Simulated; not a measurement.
# ThTe: elastic constants, part 3 of 3

How stiff is the crystal, and how unevenly? Runs: atoms relaxed in the deposited cell (PAW); reference run (PAW and LAPW).

DFT LDA. Earlier steps stand in the parts before.

**4. Reference run, LAPW**

input.yaml reads:

```yaml
crystal:
  lattice:
    - [3.838, 0.0, 0.0]
    - [0.0, 3.838, 0.0]
    - [0.0, 0.0, 3.838]
  atoms:
    - { symbol: Th, position: [0.5, 0.5, 0.5] }
    - { symbol: Te, position: [0.0, 0.0, 0.0] }
kpoints:
  mp_grid: { grid: [12, 12, 12] }
scf:
  occupations: { method: fermi_dirac, width: 0.05 }
hamiltonian:
  xc: lda
  pseudopotentials: { kind: all_electron, lapw: { basis_error: 0.001 } }
elastic:
  mode: relaxed_ion
  stencil: four_point
  amplitude: 0.003
```

Started as:

```
dft run input.yaml --threads 1 --pin off --max-ram 2560MiB --backend cpu --events-out ev --progress --plain --runs-dir out
```

The log of the run:

```text
LAPW: plane waves up to 6.595 Å⁻¹, error target 1.0e-3 eV per atom; small_component_spin mean_spin; Te in spheres of 1.621 Å, 24 of its electrons in bands, Dirac shells []; Th in spheres of 1.603 Å, 30 of its electrons in bands, Dirac shells [] (how accurate: hamiltonian.pseudopotentials.lapw.basis_error, Limitations)
Engine: dft
Pseudopotentials: kind: all_electron
Pseudopotential: Th, LAPW, valence charge 30, lapw/all_electron/scalar/gaussian/Th, Koelling and Harmon's equation, gaussian nucleus
Pseudopotential: Te, LAPW, valence charge 24, lapw/all_electron/scalar/gaussian/Te, Koelling and Harmon's equation, gaussian nucleus
Functional definition: SPW92
  exchange = slater_x
  correlation = pw_c
Crystal: 2 atoms, lattice volume = 56.535 Å³
Basis set: ecut = 165.71981085473539 eV, 257 PW (Γ), exchange–correlation at level 2
Bands: 33, of which v1, the nominal top of the filled ones, is band 27 counted from 1 (26 counted from 0)
Symmetry: 48 space group operations
Space group: Pm-3m (ITA 221), of the structure as read, at distance tolerance 3.8e-5 Å
k-points: 84 of 1728
Non-local potential: Th, projectors of the file, none
Non-local potential: Te, projectors of the file, none
Initial density: superposition of atomic densities (chi_scale 0.1, normalization cell, long waves kept (reshape's long-wave potential 0.00 eV rms))
Initial wavefunctions: plane waves of lowest kinetic energy (no species holds an atomic orbital)
Functional: x = slater, c = lda
iter 1 solved again at ethr=1.39e-4 eV; its pass at ethr=1.00e-1 eV (dr2=7.53e-2 eV) is discarded
SCF iter   1: F=—  HF=-903675.889165 eV  |F-HF|=—  |Δ(HF+E_count)|=         —  Δρ=1.00e-2  dr2=7.53e-2  ethr=1.39e-4  ⟨swp⟩=3.0  Hψ=18821  notcnv=0
preconditioner: auto → Kerker (q_TF=auto, 2.708 Å⁻¹)  [metal: Δε(μ)=0.063 eV  Ē_g=10.964 eV  σ=0.050 eV  W_gap=0.30  n_scr=18 (ndim 8)  ℏωp=19.8 eV  f_vac=0.000  D(μ)=1.28/eV (n_scr^D=6)]
SCF iter   2: F=—  HF=-903675.824163 eV  |F-HF|=—  |Δ(HF+E_count)|=   6.50e-2  Δρ=7.05e-3  dr2=2.34e-2  ethr=1.39e-4  ⟨swp⟩=2.9  Hψ=9020  notcnv=0
SCF iter   3: F=—  HF=-903675.819852 eV  |F-HF|=—  |Δ(HF+E_count)|=   4.31e-3  Δρ=4.99e-3  dr2=1.16e-2  ethr=4.33e-5  ⟨swp⟩=2.0  Hψ=8452  notcnv=0
iter 4 solved again at ethr=2.06e-6 eV; its pass at ethr=2.16e-5 eV (dr2=1.11e-3 eV) is discarded
SCF iter   4: F=—  HF=-903675.820022 eV  |F-HF|=—  |Δ(HF+E_count)|=         —  Δρ=1.28e-3  dr2=1.11e-3  ethr=2.06e-6  ⟨swp⟩=2.0  Hψ=14085  notcnv=0
the basis was enlarged: its passes take 210.0 KiB over the memory plan, 1 of 1 planned eigensolver slots
SCF iter   5: F=—  HF=-903675.820003 eV  |F-HF|=—  |Δ(HF+E_count)|=   1.87e-5  Δρ=4.76e-4  dr2=1.64e-4  ethr=2.06e-6  ⟨swp⟩=2.0  Hψ=8430  notcnv=0
SCF iter   6: F=—  HF=-903675.820004 eV  |F-HF|=—  |Δ(HF+E_count)|=   3.31e-7  Δρ=1.66e-4  dr2=3.97e-5  ethr=3.04e-7  ⟨swp⟩=2.0  Hψ=8428  notcnv=0
SCF iter   7: F=—  HF=-903675.819993 eV  |F-HF|=—  |Δ(HF+E_count)|=   1.10e-5  Δρ=1.22e-4  dr2=2.39e-5  ethr=7.36e-8  ⟨swp⟩=2.0  Hψ=8428  notcnv=0
SCF iter   8: F=—  HF=-903675.819988 eV  |F-HF|=—  |Δ(HF+E_count)|=   4.62e-6  Δρ=4.26e-5  dr2=2.95e-6  ethr=4.43e-8  ⟨swp⟩=2.0  Hψ=8428  notcnv=0
[... 8 lines left out ...]
SCF 1 converged in 16 iterations: F = -903675.819987 eV  dr2 = 6.26e-14
Crystal: 2 atoms, lattice volume = 56.195 Å³
Basis set: ecut = 166.38602226892112 eV, 257 PW (Γ), exchange–correlation at level 2
Symmetry: 16 space group operations
k-points: 196 of 1728
Initial density: handed on by an earlier stage of this run
Initial wavefunctions: plane waves of lowest kinetic energy (no species holds an atomic orbital; no wavefunctions were taken with the density)
[... 2 lines left out ...]
preconditioner: auto → Kerker (q_TF=auto, 2.710 Å⁻¹)  [metal: Δε(μ)=0.082 eV  Ē_g=11.225 eV  σ=0.050 eV  W_gap=0.39  n_scr=18 (ndim 8)  ℏωp=19.8 eV  f_vac=0.000  D(μ)=1.05/eV (n_scr^D=6)]
[... 13 lines left out ...]
SCF 2 converged in 13 iterations: F = -903675.827376 eV  dr2 = 2.15e-14
Crystal: 2 atoms, lattice volume = 56.365 Å³
Basis set: ecut = 166.05208129119006 eV, 257 PW (Γ), exchange–correlation at level 2
[... 2 lines left out ...]
preconditioner: auto → Kerker (q_TF=auto, 2.709 Å⁻¹)  [metal: Δε(μ)=0.082 eV  Ē_g=11.220 eV  σ=0.050 eV  W_gap=0.39  n_scr=18 (ndim 8)  ℏωp=19.8 eV  f_vac=0.000  D(μ)=1.04/eV (n_scr^D=6)]
[... 12 lines left out ...]
SCF 3 converged in 12 iterations: F = -903675.823935 eV  dr2 = 6.36e-14
Crystal: 2 atoms, lattice volume = 56.704 Å³
Basis set: ecut = 165.38919762854215 eV, 257 PW (Γ), exchange–correlation at level 2
[... 2 lines left out ...]
preconditioner: auto → Kerker (q_TF=auto, 2.706 Å⁻¹)  [metal: Δε(μ)=0.082 eV  Ē_g=11.208 eV  σ=0.050 eV  W_gap=0.39  n_scr=18 (ndim 8)  ℏωp=19.7 eV  f_vac=0.000  D(μ)=1.02/eV (n_scr^D=6)]
[... 12 lines left out ...]
SCF 4 converged in 12 iterations: F = -903675.815542 eV  dr2 = 6.32e-14
Crystal: 2 atoms, lattice volume = 56.874 Å³
Basis set: ecut = 165.06022842743462 eV, 257 PW (Γ), exchange–correlation at level 2
[... 2 lines left out ...]
preconditioner: auto → Kerker (q_TF=auto, 2.705 Å⁻¹)  [metal: Δε(μ)=0.081 eV  Ē_g=11.202 eV  σ=0.050 eV  W_gap=0.38  n_scr=18 (ndim 8)  ℏωp=19.7 eV  f_vac=0.000  D(μ)=1.01/eV (n_scr^D=6)]
[... 13 lines left out ...]
SCF 5 converged in 13 iterations: F = -903675.810612 eV  dr2 = 2.95e-14
Crystal: 2 atoms, lattice volume = 56.534 Å³
Basis set: ecut = 165.72080518105798 eV, 257 PW (Γ), exchange–correlation at level 2
Symmetry: 8 space group operations
k-points: 301 of 1728
[... 2 lines left out ...]
preconditioner: auto → Kerker (q_TF=auto, 2.708 Å⁻¹)  [metal: Δε(μ)=0.060 eV  Ē_g=11.214 eV  σ=0.050 eV  W_gap=0.29  n_scr=18 (ndim 8)  ℏωp=19.8 eV  f_vac=0.000  D(μ)=1.03/eV (n_scr^D=6)]
[... 10 lines left out ...]
SCF 6 converged in 10 iterations: F = -903675.819716 eV  dr2 = 5.28e-14
Basis set: ecut = 165.7200594349178 eV, 257 PW (Γ), exchange–correlation at level 2
[... 2 lines left out ...]
preconditioner: auto → Kerker (q_TF=auto, 2.708 Å⁻¹)  [metal: Δε(μ)=0.071 eV  Ē_g=11.214 eV  σ=0.050 eV  W_gap=0.34  n_scr=18 (ndim 8)  ℏωp=19.8 eV  f_vac=0.000  D(μ)=1.03/eV (n_scr^D=6)]
[... 9 lines left out ...]
SCF 7 converged in 9 iterations: F = -903675.819919 eV  dr2 = 6.65e-14
[... 11 lines left out ...]
SCF 8 converged in 9 iterations: F = -903675.819919 eV  dr2 = 6.87e-14
[... 2 lines left out ...]
SCF iter   2: F=—  HF=-903675.819724 eV  |F-HF|=—  |Δ(HF+E_count)|=   1.68e-5  Δρ=1.63e-4  dr2=2.14e-5  ethr=8.99e-8  ⟨swp⟩=2.0  Hψ=30205  notcnv=0
SCF iter   3: F=—  HF=-903675.819717 eV  |F-HF|=—  |Δ(HF+E_count)|=   7.80e-6  Δρ=5.33e-5  dr2=2.31e-6  ethr=3.96e-8  ⟨swp⟩=2.6  Hψ=30479  notcnv=0
iter 4 solved again at ethr=2.77e-11 eV; its pass at ethr=4.29e-9 eV (dr2=1.50e-8 eV) is discarded
SCF iter   4: F=—  HF=-903675.819716 eV  |F-HF|=—  |Δ(HF+E_count)|=   5.05e-7  Δρ=4.99e-6  dr2=1.47e-8  ethr=2.77e-11  ⟨swp⟩=2.9  Hψ=51164  notcnv=0
SCF iter   5: F=—  HF=-903675.819716 eV  |F-HF|=—  |Δ(HF+E_count)|=   9.78e-9  Δρ=1.91e-6  dr2=1.99e-9  ethr=2.72e-11  ⟨swp⟩=2.5  Hψ=30401  notcnv=0
SCF iter   6: F=—  HF=-903675.819716 eV  |F-HF|=—  |Δ(HF+E_count)|=   2.21e-9  Δρ=1.17e-6  dr2=4.95e-10  ethr=5.93e-12 (applied; sched 3.69e-12)  ⟨swp⟩=2.3  Hψ=30285  notcnv=0
SCF iter   7: F=—  HF=-903675.819716 eV  |F-HF|=—  |Δ(HF+E_count)|=  2.33e-10  Δρ=3.98e-7  dr2=6.43e-11  ethr=5.81e-12 (applied; sched 1.00e-12)  ⟨swp⟩=2.0  Hψ=30205  notcnv=0
SCF iter   8: F=—  HF=-903675.819716 eV  |F-HF|=—  |Δ(HF+E_count)|=   1.05e-9  Δρ=6.40e-8  dr2=2.40e-12  ethr=5.81e-12 (applied; sched 1.00e-12)  ⟨swp⟩=2.0  Hψ=30205  notcnv=0
SCF iter   9: F=—  HF=-903675.819716 eV  |F-HF|=—  |Δ(HF+E_count)|=  9.31e-10  Δρ=3.35e-8  dr2=5.25e-13  ethr=5.81e-12 (applied; sched 1.00e-12)  ⟨swp⟩=2.0  Hψ=30205  notcnv=0
SCF iter  10: F=-903675.819716 eV  HF=-903675.819716 eV  |F-HF|=4.66e-10  |Δ(HF+E_count)|=  4.66e-10  Δρ=9.65e-9  dr2=5.26e-14  ethr=5.81e-12 (applied; sched 1.00e-12)  ⟨swp⟩=2.0  Hψ=30205  notcnv=0
SCF 9 converged in 10 iterations: F = -903675.819716 eV  dr2 = 5.26e-14
SCF converged after 16 iterations
Free energy (F): -903675.819987 eV
Harris-Foulkes:  -903675.819987 eV  (|F-HF|=2.33e-10)
Internal energy: -903675.811186 eV  (E = F + TS)
E sigma→0 (E₀):  -903675.815587 eV
Entropy (-TS):   -0.008801 eV (-4.400 meV/atom)
Fermi energy:    19.552789 eV
--- Per-component energies (eV) ---
  E_band       = -3036.686205
  E_kinetic    = 1053221.100024
  E_xc         = -16713.016956
  E_electrostatic = -1940183.894255  (all electrons and nuclei)
  E_smearing   = -0.008801  (= −TS)
  E_closure    = 0.000000  (closes the sum)
  E_atoms      = -903661.637838  (free atoms, spherical and without spin; not in F)
  Σ components = -903675.819987   (vs F -903675.819987, Δ=0.00e0)
  Basis errors (estimates in eV, not in F): energy 3.7e-4 per atom: plane waves 3.5e-4 (1.9e-4 summed), levels above the bands 9.1e-19, relativity 7.9e-9, radial functions 2.6e-5, core shells 1.1e-7; eigenvalues (radial functions only) 8.3e-7; not estimated: angular momenta, meshes, grids; target (lapw.basis_error) 1.0e-3; muffin-tin radii Te 1.621 Å, Th 1.603 Å
--- Forces (eV/Å), atoms counted from 1 ---
  atom   1  Th    -0.00000000     0.00000000    -0.00000000
  atom   2  Te    -0.00000000    -0.00000000     0.00000000
  max |Σ_I F_I| component: 5.69e-30 eV/Å
--- Stress (GPa, compression-positive) ---
       -3.965818      -0.000000       0.000000
       -0.000000      -3.965818       0.000000
        0.000000       0.000000      -3.965818
  P = ⅓ Tr σ = -3.9658 GPa (-39.658 kbar)
--- Band table (eV; the first three rows and the last of 84) ---
  k-point 0: bands = ["-256.7149", "-164.3820", "-164.3820", "-164.3820", "-140.0103", "-90.2301", "-90.2301", "-90.2301", "-65.0718", "-65.0718", "-65.0718", "-65.0330", "-65.0330", "-20.7129", "-17.8389", "-17.8389", "-17.8389", "-17.8340", "-17.8340", "1.7268", "1.7268", "1.7268", "6.3648", "17.4934", "17.4934", "17.5300", "17.5300", "17.5300", "20.8260", "20.8260", "20.8260", "20.9622", "21.2920"]
  k-point 1: bands = ["-256.7149", "-164.3820", "-164.3820", "-164.3820", "-140.0103", "-90.2301", "-90.2301", "-90.2301", "-65.0718", "-65.0718", "-65.0718", "-65.0330", "-65.0330", "-20.7107", "-17.8390", "-17.8390", "-17.8389", "-17.8339", "-17.8335", "1.6483", "1.7338", "1.7338", "6.4667", "16.7648", "17.4692", "17.4692", "17.5357", "18.0035", "20.7809", "20.8160", "20.8160", "21.2714", "21.3366"]
  k-point 2: bands = ["-256.7149", "-164.3820", "-164.3820", "-164.3820", "-140.0103", "-90.2301", "-90.2301", "-90.2301", "-65.0718", "-65.0718", "-65.0718", "-65.0330", "-65.0330", "-20.7046", "-17.8394", "-17.8394", "-17.8388", "-17.8339", "-17.8321", "1.4469", "1.7531", "1.7531", "6.7415", "15.7631", "17.3022", "17.3022", "17.6596", "18.5840", "20.6467", "20.7998", "20.7998", "21.2192", "21.8516"]
  k-point 83: bands = ["-256.7149", "-164.3820", "-164.3820", "-164.3820", "-140.0103", "-90.2301", "-90.2301", "-90.2301", "-65.0719", "-65.0719", "-65.0719", "-65.0326", "-65.0326", "-20.6171", "-17.8431", "-17.8431", "-17.8431", "-17.8226", "-17.8226", "1.2165", "1.2165", "1.2165", "8.2520", "13.7129", "13.7129", "13.7129", "20.9467", "20.9467", "20.9467", "21.5135", "21.5135", "21.5135", "21.5588"]
--- Elastic constants: 2 strain directions × 4 members + reference (group order 48) ---
  dense FFT box of the reference and of every strained cell: 18×18×18
  strains applied: 11, 23; error gains: componentwise 1.00 (the most a stress slope's error grows in a printed constant), spectral 1.73 (1 for all six strains in a standard setting)
  C = ∂σ_k/∂η_j (tension-positive GPa; Voigt order 11 22 33 23 13 12):
       156.365     42.309     42.309     -0.000     -0.000     -0.000
        42.309    156.365     42.309     -0.000     -0.000     -0.000
        42.309     42.309    156.365     -0.000     -0.000     -0.000
        -0.000     -0.000     -0.000     44.621      0.000      0.000
        -0.000     -0.000      0.000      0.000     44.621      0.000
         0.000     -0.000     -0.000      0.000      0.000     44.621
  reference stress σ⁰ (GPa):      3.966      3.966      3.966      0.000     -0.000      0.000
  no Pulay correction (none for the plane-wave cutoff is built on LAPW): the batch's stresses and constants are at fixed plane waves
  C* (energy form; C + prestress term) asymmetry max|C*_kj − C*_jk| = 2.132e-14 GPa — a small one proves nothing (zero by symmetry where the batch's group is 432, −43m or m−3m); a large one is finite-difference/SCF noise where every solve meets its electron count
  moduli (Voigt/Reuss/Hill, GPa): K = 80.33/80.33/80.33   G = 49.58/48.87/49.23   E = 122.63   ν = 0.246
  mechanically stable: yes (min eigenvalue of sym C = 44.62 GPa)
  where every solve meets its electron count the energy-path curvature estimates C_jj along a normal strain and C_jj − ¼(σ⁰_aa + σ⁰_bb) along a shear (ab), closely only under elastic.basis: deformed
  strain η (Voigt 11):  stress-route row diagonal C_11 = 156.36 GPa, energy-path curvature d²(F+E_count)/dδ²/Ω₀ = 156.36 GPa
    cells at ±δ against ±2δ: C11 156.37 and 156.38 GPa, apart by 0.01 % of the column's largest entry
         δ    σ_11 (GPa)             F (eV)   n_scf  n_hpsi   n_pw
    -6.000e-3       3.0075     -903675.8273760      13  306361    289   relax 0 steps, max|allowed force component| 2.47e-30 eV/Å
    -3.000e-3       3.4917     -903675.8239351      12  289972    289   relax 0 steps, max|allowed force component| 7.89e-31 eV/Å
     3.000e-3       4.4299     -903675.8155423      12  289920    289   relax 0 steps, max|allowed force component| 5.97e-30 eV/Å
     6.000e-3       4.8841     -903675.8106116      13  306532    289   relax 0 steps, max|allowed force component| 6.90e-31 eV/Å
  strain η (Voigt 23):  stress-route row diagonal C_44 = 44.62 GPa, energy-path curvature d²(F+E_count)/dδ²/Ω₀ = 42.64 GPa
    cells at ±δ against ±2δ: C44 44.62 and 44.63 GPa, apart by 0.01 % of the column's largest entry
         δ    σ_23 (GPa)             F (eV)   n_scf  n_hpsi   n_pw
    -6.000e-3      -0.2678     -903675.8197162      10  385488    289   relax 0 steps, max|allowed force component| 6.16e-30 eV/Å
    -3.000e-3      -0.1339     -903675.8199193       9  358591    289   relax 0 steps, max|allowed force component| 7.89e-31 eV/Å
     3.000e-3       0.1339     -903675.8199193       9  358561    289   relax 0 steps, max|allowed force component| 7.83e-31 eV/Å
     6.000e-3       0.2678     -903675.8197162      10  385533    289   relax 0 steps, max|allowed force component| 3.94e-30 eV/Å
```

Wall time 7.1 min (1 thread of Intel Xeon Platinum 8488C (Sapphire Rapids), shared host); peak memory 1.1 GiB.

C in GPa (Voigt order xx, yy, zz, yz, xz, xy):

```
156.4  42.3  42.3   0.0   0.0   0.0
 42.3 156.4  42.3   0.0   0.0   0.0
 42.3  42.3 156.4   0.0   0.0   0.0
  0.0   0.0   0.0  44.6   0.0   0.0
  0.0   0.0   0.0   0.0  44.6   0.0
  0.0   0.0   0.0   0.0   0.0  44.6
```

**5. All runs together**

| run | C11 | C12 | C44 | K | G | E | Poisson ratio |
| --- | --- | --- | --- | --- | --- | --- | --- |
| ions relaxed, PAW | 156.0 | 42.2 | 44.4 | 80.1 | 49.1 | 122.2 | 0.246 |
| ions relaxed, LAPW | 156.4 | 42.3 | 44.6 | 80.3 | 49.2 | 122.6 | 0.246 |

Constants and moduli in GPa; K, G and E are Hill averages.

**6. What came out**

The summary covers parts 1 to 3.

```
                           quantity            value
                          C11 (PAW)          156 GPa
                          C12 (PAW)           42 GPa
                          C44 (PAW)           44 GPa
    bulk, shear and Young's modulus  80, 49, 122 GPa
Debye temperature from sound speeds            233 K
         universal anisotropy index             0.07
```

In words: All eigenvalues are positive, so the crystal is mechanically stable; by PAW K = 80 and G = 49 GPa, K/G = 1.63, on the brittle side of Pugh's rough line at 1.75, which was drawn for metals. Young's modulus runs from 112 to 138 GPa with direction. Cautions: frozen-core PAW files fitted under PBE, their cores solved anew for the functional of the run; responses of metals move with mesh and smearing; no spin-orbit coupling on heavy atoms.
